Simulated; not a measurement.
**I₂: a ladder of functionals and wavefunction methods**

How much do the methods differ for I₂? The plan is to run it at one geometry with functionals of several rungs and with coupled cluster. The yardstick is the atomisation energy at the CCSD(T) limit.

The runs use an electronic-structure code, Gaussian basis; functionals in def2-TZVPP, the program's frozen cores in correlated methods.

Plan: LDA (SPW92), PBE-D4, revPBE-D4, BLYP-D4, r2SCAN-D4, B97M-V, PBE0-D4, B3LYP-D4, r2SCANh-D4, r2SCAN0-D4, HSE06-D4, BHLYP-D4, CAM-B3LYP-D4, LC-ωPBE, ωB97X-V, ωB97M-V, B2PLYP, PBE-QIDH; CCSD(T)/def2-SVP; CCSD(T)/def2-TZVPP; CCSD(T)/def2-QZVPP; extrapolation to the limit; RPA on PBE.

## (1) Structure used throughout

An earlier PBE0-D4 in a triple-zeta def2 set relaxation fixed the geometry. I takes the def2 core potential; no spin-orbit term is included.

SMILES `II`, 2 atoms, charge 0, spin multiplicity 1.

Atoms are counted from 1 here; the program's logs count them from 0.

Bond lengths: I1–I2 2.656 Å.

Geometry (Å):

```xyz
2
I2
I     0.0000    0.0000    0.0047
I     0.0000    0.0000    2.6603
```

## (2) LDA

This LDA is Slater exchange with PW92 correlation.

Contents of in.yaml:

```yaml
crystal:
  periodic: [false, false, false]
  atoms:
    - {symbol: I, position_ang: [-0.000000, -0.000000, 0.004716]}
    - {symbol: I, position_ang: [0.000000, 0.000000, 2.660294]}
basis:
  gaussian: {orbitals: def2-TZVPP}
hamiltonian: {xc: lda}
output: {orbitals: {seedname: orbitals}}
```

Run with:

```
$ dft run in.yaml --threads 4 --pin off --events-out ev --progress --plain --max-ram 10444MiB
```

The runs that follow: PBE-D4 (GGA); revPBE-D4 (GGA); BLYP-D4 (GGA); r2SCAN-D4 (meta-GGA); B97M-V (meta-GGA); B3LYP-D4 (hybrid); r2SCANh-D4 (hybrid); r2SCAN0-D4 (hybrid); HSE06-D4 (hybrid); BHLYP-D4 (hybrid); CAM-B3LYP-D4 (range-separated); LC-ωPBE (range-separated); ωB97X-V (range-separated); ωB97M-V (range-separated); B2PLYP (double hybrid); PBE-QIDH (double hybrid); CCSD(T) in def2-SVP; CCSD(T) in def2-TZVPP; CCSD(T) in def2-QZVPP; RPA on PBE orbitals.

**Question.** What will the summary of the whole plan be? Wanted: atomisation energy, CCSD(T)/CBS; farthest beyond LDA; mean size of error, GGA; mean size of error, meta-GGA; mean size of error, hybrid; mean size of error, range-separated; mean size of error, double hybrid; gap, smallest and largest; T1 diagnostic.

As calculated:

| quantity | value |
| --- | --- |
| atomisation energy, CCSD(T)/CBS | 214.7 kJ/mol |
| functionals within 2.1 kJ/mol (1.0 %) | none; nearest PBE-D4 (+2.9 kJ/mol) |
| farthest beyond LDA | LC-ωPBE (-49.1 kJ/mol) |
| mean size of error, GGA | 11.2 kJ/mol |
| mean size of error, meta-GGA | 24.5 kJ/mol |
| mean size of error, hybrid | 27.0 kJ/mol |
| mean size of error, range-separated | 38.6 kJ/mol |
| mean size of error, double hybrid | 29.6 kJ/mol |
| gap, smallest and largest | 1.79 eV (LDA (SPW92)), 8.42 eV (LC-ωPBE) |
| T1 diagnostic | 0.0072 |
| triples share of the correlation energy | 2.1 % |

LDA overbinds by 55.1 kJ/mol (26 %). PBE-D4 is off by +2.9 kJ/mol. Double hybrids carry the basis error of their MP2 part in triple zeta, and no dispersion term here, so their miss is partly the set-up's. By mean error the best rung here is GGA (11.2 kJ/mol) and the worst beyond LDA is range-separated (38.6 kJ/mol). RPA and LDA stand outside this count. Misses under about 2.1 kJ/mol are within the doubt on the reference itself, which lacks core-valence correlation, spin-orbit coupling and higher excitations, and its outer-core shells are covered unevenly. All levels share the lack of spin-orbit coupling, which lowers the free heavy atoms and so the true binding. Hartree-Fock recovers 27 % of the binding; the rest is correlation. CCSD(T) in def2-SVP is off by -75.6 kJ/mol, which most functionals beat. Orbital gaps span 1.8 to 8.4 eV; exact exchange widens them. Against the measured enthalpy of formation, CCSD(T)/CBS is off by -64.6 kJ/mol and PBE-D4 by -67.6 kJ/mol. Left out at every level are anharmonicity, which would lower the calculated values a little, and the spin-orbit lowering of the I atoms, which would raise them by several kJ/mol an atom or more for Cl, Br and I; core-valence correlation, missing in the reference, would lower it. Correlated methods include outer-core shells of I, which these sets cover unevenly.

**Sources of the measured values.**

Time-resolved x-ray scattering from vapour at about 373 K and 50 Torr, pumped at 520 nm, gives an I–I separation of $2.3 \pm 0.4$ Å at the start of dissociation, against a known value quoted as 2.666 Å [1]. For the excited B state the same experiment gives an equilibrium separation of $3.7 \pm 0.1$ Å, in line with the range of about 3.6–3.8 Å expected for the vibrational levels involved [1]. This is not the potential minimum, which lies near 3.0 Å. The B-state beat appears at an angular frequency of $11.6 \pm 1.1$ rad/ps [1], or roughly 60 cm$^{-1}$, about half the harmonic wavenumber of that state.

Emission bands from a discharge have a mean spacing of 210 cm$^{-1}$, matching an earlier ground-state vibrational interval [2]. This is an anharmonic spacing, not the harmonic wavenumber; anharmonicity puts even the fundamental about 1 cm$^{-1}$ below the harmonic value.

Two B–X lines, measured against a frequency comb and corrected for pressure and power shifts, have $a_1$ hyperfine components at $576\,280\,542\,700.5$ kHz for P(34) 39-0 and $576\,292\,529\,065.3$ kHz for R(36) 39-0, each known to about 5 kHz [4]. Because they end on $v'=39$, they lie roughly 0.4 eV above the energy between the two potential minima.

Hyperfine fits give the iodine quadrupole coupling as a difference, $\Delta eQq$, B state minus X state:

- R(37) 16-1: $1935.034 \pm 0.002$ MHz [3]
- P(33) 16-1: $1935.059 \pm 0.003$ MHz [3]
- R(101) 17-1: $1933.277 \pm 0.002$ MHz [3]
- P(131) 18-1: $1931.596 \pm 0.003$ MHz [3]
- P(34) 39-0: $1898.753 \pm 0.003$ MHz [4]
- R(36) 39-0: $1898.719 \pm 0.004$ MHz [4]

These belong to different rovibrational levels, so their spread is not experimental scatter. The corresponding difference in the scalar spin–spin constant is $-9.1 \pm 0.2$ kHz for P(34) 39-0 [4].

Sources

[1] "Characterizing dissociative motion in time-resolved x-ray scattering from gas-phase diatomic molecules" (2019, arXiv:1902.01972)
[2] "Description and Analysis of the First Spectrum of Iodine" (1959, doi:10.6028/Jres.063A.001)
[3] "Absolute frequency measurements and hyperfine structures of the molecular iodine transitions at 578 nm" (2016, arXiv:1603.07416)
[4] "Measurement of transition frequencies and hyperfine constants of molecular iodine at 520.2 nm" (2024, arXiv:2409.16522)

Active Thermochemical Tables 1.112 reports, for the gas of I2 at 298.15 K: enthalpy of formation 62.417 ± 0.004 kJ/mol.

Timing: 23 of the runs behind this (inputs of 2 atoms) took 0.3 to 5 s of wall time each (median 0.95 s), on 4 threads of Arm Neoverse V2. For example: BLYP-D4/def2-TZVPP single point, 0.4 s; LC-wPBE/def2-TZVPP single point, 0.5 s; B3LYP-D4/def2-TZVPP single point, 0.6 s; r2SCAN0-D4/def2-TZVPP single point, 1 s; wB97M-V/def2-TZVPP single point, 1.8 s; CCSD(T)/def2-QZVPP single point, 5 s. The times give a sense of scale, and aren't a controlled comparison. The hosts were shared, and the program was a development build.
